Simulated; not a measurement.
# Pb: stress in a strained cell

Pb is deformed so: zz strain of +1 %. What stress and forces result, by LAPW, PAW and all-electron datasets made for the crystal?

Method: DFT PBE, scalar-relativistic.

## (1) The system as given

The structure is hexagonal, space group P6_3/mmc (No. 194). Conventional cell: a = 3.480 Å, b = 3.480 Å, c = 5.590 Å, α = 90.00°, β = 90.00°, γ = 120.00°. Pb (site symmetry -6m2) has 12 Pb at 3.44 to 3.48 Å as nearest neighbours.

As a file:

```cif
data_structure
_symmetry_space_group_name_H-M 'P6_3/mmc'
_symmetry_Int_Tables_number 194
_cell_length_a 3.4800
_cell_length_b 3.4800
_cell_length_c 5.5900
_cell_angle_alpha 90.000
_cell_angle_beta 90.000
_cell_angle_gamma 120.000
_cell_volume 58.63
loop_
_atom_site_label
_atom_site_type_symbol
_atom_site_symmetry_multiplicity
_atom_site_Wyckoff_symbol
_atom_site_fract_x
_atom_site_fract_y
_atom_site_fract_z
_atom_site_occupancy
Pb1 Pb 2 c 0.33333 0.66667 0.25000 1
```

The file gives the conventional cell by its symmetry; the runs use the cell typed in the input.

Atoms are numbered in the order of the input: Pb1, Pb2.

## (2) The deformed structure

Space group P6_3/mmc before, P6_3/mmc after.

## (3) LAPW, all electrons

File input.yaml:

```yaml
crystal:
  lattice:
    - [3.4800006906, 0.0, 0.0]
    - [-1.7400003453, 3.0137690032, 0.0]
    - [0.0, 0.0, 5.6459]
  atoms:
    - { symbol: Pb, position: [0.3333333333, 0.6666666667, 0.25] }
    - { symbol: Pb, position: [0.6666666667, 0.3333333333, 0.75] }
kpoints:
  mp_grid: { grid: [12, 12, 7] }
  band_path:
    path:
      - [0.0, 0.0, 0.0]
      - [0.5, 0.0, 0.0]
      - [0.3333333333, 0.3333333333, 0.0]
      - [0.0, 0.0, 0.0]
      - [0.0, 0.0, 0.5]
      - [0.5, 0.0, 0.5]
      - [0.3333333333, 0.3333333333, 0.5]
      - [0.0, 0.0, 0.5]
      - [0.5, 0.0, 0.5]
    npoints: 5
scf:
  occupations: { method: fermi_dirac, width: 0.05 }
hamiltonian:
  xc: pbe
  pseudopotentials: { kind: all_electron, lapw: { basis_error: 0.0005 } }
output:
  forces: true
  stress: true
  eigenvalues: true
```

Started as:

```console
$ dft run input.yaml --threads 1 --pin off --max-ram 3072MiB --backend cpu --events-out ev --progress --plain --runs-dir out
```

Log, shortened:

```text
LAPW: plane waves up to 6.704 Å⁻¹, error target 5.0e-4 eV per atom; small_component_spin mean_spin; Pb in spheres of 1.732 Å, 36 of its electrons in bands, Dirac shells []
[...]
Pseudopotentials: kind: all_electron
Pseudopotential: Pb, LAPW, valence charge 36, Koelling and Harmon's equation, gaussian nucleus
Functional definition: PBE
[...]
Crystal: 2 atoms, lattice volume = 59.214 Å³
Basis set: ecut = 171.24812238639038 eV, 313 PW (Γ), exchange–correlation at level 2
Bands: 44, of which v1, the nominal top of the filled ones, is band 36 counted from 1 (35 counted from 0)
Symmetry: 24 space group operations
Space group: P63/mmc (ITA 194), of the structure as read, at distance tolerance 3.9e-5 Å
k-points: 76 of 1008
[...]
SCF iter   1: F=—  HF=-1136133.137669 eV  |F-HF|=—  |Δ(HF+E_count)|=         —  Δρ=3.20e-3  dr2=4.69e-3  ethr=6.45e-6  ⟨swp⟩=3.9  Hψ=22216  notcnv=0
[...]
SCF iter   6: F=-1136133.113076 eV  HF=-1136133.113076 eV  |F-HF|=7.24e-8  |Δ(HF+E_count)|=   4.62e-6  Δρ=9.98e-6  dr2=4.37e-8  ethr=3.96e-9  ⟨swp⟩=3.0  Hψ=10103  notcnv=0
[...]
NSCF: frozen V_eff on 41 k-points
SCF converged after 6 iterations
Free energy (F): -1136133.113076 eV
[...]
E sigma→0 (E₀):  -1136133.107125 eV
Entropy (-TS):   -0.011902 eV (-5.951 meV/atom)
Fermi energy:    16.104261 eV
[...]
--- Forces (eV/Å), atoms counted from 1 ---
  atom   1  Pb    -0.00000000     0.00000000     0.00000000
  atom   2  Pb     0.00000000    -0.00000000     0.00000000
[...]
--- Stress (GPa, compression-positive) ---
        3.362908      -0.000000       0.000000
        0.000000       3.362908      -0.000000
        0.000000      -0.000000       3.836164
  P = ⅓ Tr σ = 3.5207 GPa (35.207 kbar)
--- Band table (eV; the first three rows and the last of 76) ---
[...]
```

It took 39 s on 1 thread of Arm Neoverse V1, shared host; peak memory 0.43 GiB.

Result: pressure 3.52 GPa; no gap.

## (4) Frozen-core PAW

File input.yaml:

```yaml
crystal:
  lattice:
    - [3.4800006906, 0.0, 0.0]
    - [-1.7400003453, 3.0137690032, 0.0]
    - [0.0, 0.0, 5.6459]
  atoms:
    - { symbol: Pb, position: [0.3333333333, 0.6666666667, 0.25] }
    - { symbol: Pb, position: [0.6666666667, 0.3333333333, 0.75] }
kpoints:
  mp_grid: { grid: [12, 12, 7] }
scf:
  occupations: { method: fermi_dirac, width: 0.05 }
hamiltonian:
  xc: pbe
  pseudopotentials: { kind: paw }
output:
  forces: true
  stress: true
  eigenvalues: true
  efg: { contact_densities: true }
  write_density: true
  write_potential: true
  elf: true
  volumetric_format: npy
```

Started as:

```console
$ dft run input.yaml --threads 1 --pin off --max-ram 3072MiB --backend cpu --events-out ev --progress --plain --runs-dir out
```

Log:

```text
Pb: output.efg is read without spin–orbit coupling, which moves field gradients at and beside such atoms by some per cent and up to a factor of two; PAW files take it under magnetization.noncollinear and magnetization.spin_orbit
Engine: dft
Pseudopotentials: kind: paw
Pseudopotential: Pb, paw, valence charge 14, recommended cutoff 420 eV (normal)
[... 1 set-up line as earlier in the session ...]
  parameter kappa = 0.804
  parameter beta = 0.06672455060314922
  exchange = pbe_x(kappa = kappa, mu = beta*pi^2/3)
  correlation = pbe_c(beta = beta)
Crystal: 2 atoms, lattice volume = 59.214 Å³
Basis set: ecut = 420 eV, 1141 PW (Γ), exchange–correlation on 48×48×80 points (8 copies of the dense FFT grid, shifted against one another)
Bands: 18, of which v1, the nominal top of the filled ones, is band 14 counted from 1 (13 counted from 0)
[... 2 set-up lines as earlier in the session ...]
k-points: 76 of 1008
Non-local potential: Pb, projectors of the file, l = 0: 2, l = 1: 2, l = 2: 2, l = 3: 2
PAW form: soft (Blöchl's): semilocal exchange-correlation on the pseudo side does not see the compensation charge
PAW one-centre angular grid: Pb, 590 points (default); XC on 64 Gauss nodes
Initial density: superposition of atomic densities (neutral atoms: chi_scale 0, normalization atom), corrected by the library's trained network
Initial wavefunctions: pseudopotential atomic-orbital guess
Functional: x = pbe(κ = 0.804, μ = 0.2195149727645171), c = pbe(β = 0.06672455060314922)
SCF iter   1: F=—  HF=-23812.746132 eV  |F-HF|=—  |Δ(HF+E_count)|=         —  Δρ=6.24e-4  dr2=1.47e-4  ethr=1.77e-3  ⟨swp⟩=6.4  Hψ=6651  notcnv=0
preconditioner: auto → Kerker (q_TF=auto, 2.408 Å⁻¹)  [metal: Δε(μ)=0.042 eV  Ē_g=16.882 eV  σ=0.050 eV  W_gap=0.21  n_scr=22 (ndim 8)  ℏωp=25.5 eV  f_vac=0.000  D(μ)=1.54/eV (n_scr^D=8)]
SCF iter   2: F=—  HF=-23812.744659 eV  |F-HF|=—  |Δ(HF+E_count)|=   1.47e-3  Δρ=5.08e-4  dr2=1.06e-4  ethr=5.24e-7  ⟨swp⟩=3.2  Hψ=3981  notcnv=0
SCF iter   3: F=—  HF=-23812.744694 eV  |F-HF|=—  |Δ(HF+E_count)|=   3.48e-5  Δρ=2.41e-4  dr2=2.71e-5  ethr=3.79e-7  ⟨swp⟩=2.6  Hψ=2493  notcnv=0
SCF iter   4: F=—  HF=-23812.744709 eV  |F-HF|=—  |Δ(HF+E_count)|=   1.47e-5  Δρ=1.25e-4  dr2=6.14e-6  ethr=9.69e-8  ⟨swp⟩=2.0  Hψ=2419  notcnv=0
SCF iter   5: F=—  HF=-23812.744707 eV  |F-HF|=—  |Δ(HF+E_count)|=   1.47e-6  Δρ=5.77e-5  dr2=1.41e-6  ethr=2.19e-8  ⟨swp⟩=2.0  Hψ=2370  notcnv=0
SCF iter   6: F=—  HF=-23812.744707 eV  |F-HF|=—  |Δ(HF+E_count)|=   5.82e-7  Δρ=2.10e-5  dr2=1.95e-7  ethr=5.03e-9  ⟨swp⟩=2.9  Hψ=2426  notcnv=0
SCF iter   7: F=-23812.744707 eV  HF=-23812.744707 eV  |F-HF|=4.06e-9  |Δ(HF+E_count)|=   8.03e-8  Δρ=3.30e-6  dr2=5.54e-9  ethr=3.57e-10  ⟨swp⟩=9.5  Hψ=9461  notcnv=0
SCF 1 converged in 7 iterations: F = -23812.744707 eV  dr2 = 5.54e-9
SCF converged after 7 iterations
Free energy (F): -23812.744707 eV
Harris-Foulkes:  -23812.744707 eV  (|F-HF|=4.06e-9)
Internal energy: -23812.732804 eV  (E = F + TS)
E sigma→0 (E₀):  -23812.738755 eV
Entropy (-TS):   -0.011903 eV (-5.951 meV/atom)
Fermi energy:    11.292698 eV
--- Per-component energies (eV) ---
  E_band       = -64.145046
  E_kinetic    = 578.964951
  E_local      = -1998.444417  (includes V_loc(G=0)·N_el)
  E_nonlocal   = 699.181548
  E_hartree    = 795.823250
  E_xc         = -442.031524
  E_vxc        = -265.656000  (∫ρ·V_xc dr)
  E_paw        = -20811.338103  (= ΣΔE_a)
  E_vpaw       = -669.833617  (= ΣTr[D̂ρ^β])
  E_aug_tail   = 0.000093  (compensation charges beyond the density's cutoff)
  E_ewald      = -2634.888602
  E_smearing   = -0.011903  (= −TS)
  E_closure    = -0.000000  (closes the sum)
  Σ components = -23812.744707   (vs F -23812.744707, Δ=0.00e0)
--- Forces (eV/Å), atoms counted from 1 ---
  atom   1  Pb    -0.00000000    -0.00000000     0.00000000
  atom   2  Pb     0.00000000     0.00000000     0.00000000
  max |Σ_I F_I| component: 9.25e-18 eV/Å
--- Stress (GPa, compression-positive) ---
        3.353577       0.000000       0.000000
       -0.000000       3.353577       0.000000
        0.000000       0.000000       3.830687
  P = ⅓ Tr σ = 3.5126 GPa (35.126 kbar)
--- PAW observables at the nuclei: V_zz in 10²¹ V/m², potentials from the cell's mean, atoms counted from 1 ---
  atom   1  Pb V_zz =    -1.290487   η = 0.0000   by run symmetry: allowed
            electrostatic potential = -17482.571361 V   contact ρ = 16532461.897413 e/Å³
  atom   2  Pb V_zz =    -1.290487   η = 0.0000   by run symmetry: allowed
            electrostatic potential = -17482.571361 V   contact ρ = 16532461.897413 e/Å³
--- Band table (eV; the first three rows and the last of 76) ---
  k-point 0: bands = ["-5.8154", "-5.7769", "-5.7533", "-5.7533", "-5.7301", "-5.7301", "-5.6850", "-5.6850", "-5.5015", "-5.5015", "-0.5910", "3.2410", "7.0148", "16.9488", "16.9488", "18.8017", "18.8017", "19.1894"]
  k-point 1: bands = ["-5.8121", "-5.7772", "-5.7626", "-5.7626", "-5.7354", "-5.7354", "-5.6655", "-5.6655", "-5.5065", "-5.5065", "-0.4891", "2.7775", "7.6926", "17.0306", "17.0306", "17.8767", "18.7069", "18.7069"]
  k-point 2: bands = ["-5.8036", "-5.7790", "-5.7730", "-5.7730", "-5.7486", "-5.7486", "-5.6264", "-5.6264", "-5.5220", "-5.5220", "-0.1827", "1.8920", "9.2187", "15.6007", "17.2663", "17.2663", "18.4357", "18.4357"]
  k-point 75: bands = ["-5.8136", "-5.8136", "-5.7367", "-5.6587", "-5.6337", "-5.6337", "-5.6282", "-5.6186", "-5.4955", "-5.4955", "4.2947", "4.2947", "8.7981", "8.7981", "9.4419", "10.1474", "16.1592", "16.1592"]
```

It took 7.2 s on 1 thread of Arm Neoverse V1, shared host; peak memory 0.41 GiB.

In short: pressure 3.51 GPa; no gap; Vzz Pb1 -1.29 (η = 0.00) (10²¹ V/m²).

Density in a lattice plane of the grid's cell (edges 3.48 and 5.65 Å, at 0.333 of the third edge), which holds Pb.

Values in e/Å³, 12 rows by 8 columns:
```
0.14 0.09 0.10 0.19 0.47 0.87 0.76 0.35
0.27 0.12 0.14 0.44 1.91 4.58 3.82 1.21
0.37 0.14 0.17 0.66 3.45 9.09 7.38 2.11
0.27 0.12 0.14 0.44 1.91 4.58 3.82 1.21
0.14 0.09 0.10 0.19 0.45 0.81 0.71 0.34
0.10 0.09 0.09 0.11 0.14 0.18 0.17 0.13
0.14 0.18 0.17 0.13 0.10 0.09 0.09 0.11
0.27 0.42 0.38 0.22 0.12 0.09 0.09 0.14
0.37 0.61 0.54 0.29 0.14 0.09 0.10 0.17
0.27 0.42 0.38 0.22 0.12 0.09 0.09 0.15
0.14 0.18 0.17 0.13 0.10 0.09 0.09 0.11
0.10 0.09 0.09 0.11 0.14 0.17 0.16 0.13
```
Columns run along the first of these edges and rows up along the second, over one cell in 8 and 12 even steps from the bottom left corner. Atoms in the plane (fractional): Pb at (0.67, 0.75).

ELF in the same plane.

Values, 12 rows by 8 columns:
```
0.28 0.18 0.20 0.31 0.37 0.40 0.40 0.35
0.34 0.22 0.26 0.37 0.36 0.12 0.18 0.40
0.36 0.24 0.28 0.40 0.20 0.00 0.02 0.34
0.34 0.22 0.26 0.37 0.36 0.13 0.18 0.40
0.28 0.18 0.20 0.31 0.37 0.41 0.40 0.35
0.20 0.20 0.20 0.21 0.27 0.31 0.30 0.25
0.28 0.32 0.31 0.25 0.20 0.20 0.20 0.21
0.34 0.37 0.36 0.32 0.24 0.19 0.20 0.27
0.35 0.40 0.39 0.34 0.26 0.19 0.20 0.29
0.34 0.37 0.36 0.32 0.24 0.19 0.20 0.27
0.28 0.32 0.31 0.25 0.20 0.20 0.20 0.21
0.19 0.19 0.19 0.20 0.27 0.31 0.30 0.24
```
Columns run along the first of these edges and rows up along the second, over one cell in 8 and 12 even steps from the bottom left corner. Atoms in the plane (fractional): Pb at (0.67, 0.75).

Both are smooth fields of the valence electrons: close to the nuclei they are not physical.

## (5) All-electron PAW on datasets made for the crystal

input.yaml, as its differences from that of step 4:

```diff
@@ -14,3 +14,3 @@
   xc: pbe
-  pseudopotentials: { kind: paw }
+  pseudopotentials: { kind: all_electron, datasets: crystal }
 output:
@@ -20,5 +20 @@
   efg: { contact_densities: true }
-  write_density: true
-  write_potential: true
-  elf: true
-  volumetric_format: npy
```

Started as:

```console
$ dft run input.yaml --threads 1 --pin off --max-ram 3072MiB --backend cpu --events-out ev --progress --plain --runs-dir out
```

Log, shortened:

```text
[...]
band count auto-derived: 20 (N_el = 28.0; filled up to band 14; 18 by the electrons, moments and atoms)
Pb: output.efg is read without spin–orbit coupling, which moves field gradients at and beside such atoms by some per cent and up to a factor of two; PAW files take it under magnetization.noncollinear and magnetization.spin_orbit
[...]
[... 1 set-up line as earlier in the session ...]
Pseudopotential: Pb, paw, valence charge 14, recommended cutoff 260 eV (normal), Koelling and Harmon's equation, gaussian nucleus
[... 1 set-up line as earlier in the session ...]
[...]
Crystal: 2 atoms, lattice volume = 59.214 Å³
Basis set: ecut = 260 eV, 573 PW (Γ), exchange–correlation on 40×40×60 points (8 copies of the dense FFT grid, shifted against one another)
Bands: 20, of which v1, the nominal top of the filled ones, is band 14 counted from 1 (13 counted from 0)
[... 1 set-up line as earlier in the session ...]
[...]
  atom   1  Pb    -0.00000000     0.00000000     0.00000000
  atom   2  Pb    -0.00000000    -0.00000000     0.00000000
[...]
--- Stress (GPa, compression-positive) ---
        3.363393       0.000000       0.000000
        0.000000       3.363393      -0.000000
        0.000000      -0.000000       3.836646
  P = ⅓ Tr σ = 3.5211 GPa (35.211 kbar)
--- PAW observables at the nuclei: V_zz in 10²¹ V/m², potentials from the cell's mean, atoms counted from 1 ---
  atom   1  Pb V_zz =    -1.287533   η = 0.0000   by run symmetry: allowed
            electrostatic potential = -17482.521466 V   contact ρ = 16521300.278801 e/Å³
  atom   2  Pb V_zz =    -1.287533   η = 0.0000   by run symmetry: allowed
            electrostatic potential = -17482.521466 V   contact ρ = 16521300.278801 e/Å³
--- Band table (eV; the first three rows and the last of 76) ---
  k-point 0: bands = ["-1.0054", "-0.9669", "-0.9432", "-0.9432", "-0.9200", "-0.9200", "-0.8750", "-0.8750", "-0.6916", "-0.6916", "4.2208", "8.0520", "11.8263", "21.7602", "21.7602", "23.6131", "23.6131", "24.0005"]
[...]
```

Wall time 9.7 s (1 thread of Arm Neoverse V1, shared host); peak memory 0.45 GiB.

Result: pressure 3.52 GPa; no gap; Vzz Pb1 -1.29 (η = 0.00) (10²¹ V/m²).

## (6) Side by side

Stress (GPa, compression positive):

| method | xx | yy | zz | yz | xz | xy |
| --- | --- | --- | --- | --- | --- | --- |
| LAPW | 3.36 | 3.36 | 3.84 | 0.00 | 0.00 | 0.00 |
| PAW | 3.35 | 3.35 | 3.83 | 0.00 | 0.00 | 0.00 |
| crystal datasets | 3.36 | 3.36 | 3.84 | 0.00 | 0.00 | 0.00 |

```
          method  pressure (GPa)  Vzz Pb1 (10²¹ V/m²)  SCF cycles, all passes
            LAPW            3.52                    –                       6
             PAW            3.51                -1.29                       7
crystal datasets            3.52                -1.29                       7
```

## (7) What came out

| quantity | value |
| --- | --- |
| pressure | LAPW 3.52, PAW 3.51, crystal datasets 3.52 GPa |
| largest shear or deviatoric stress (LAPW) | 0.32 GPa |

In words: The largest part of the stress beyond the pressure is 0.32 GPa in size, in the zz component; the atoms are carried along and not relaxed. No run of the undeformed cell stands beside it, so the pressure holds what the given cell had before the change. PAW: stress within 0.01 GPa of LAPW. Crystal datasets: stress within 0.01 GPa of LAPW. Spin-orbit coupling is left out, though the cell holds Pb; in elements this heavy it can shift bands and gaps by tenths of an eV.
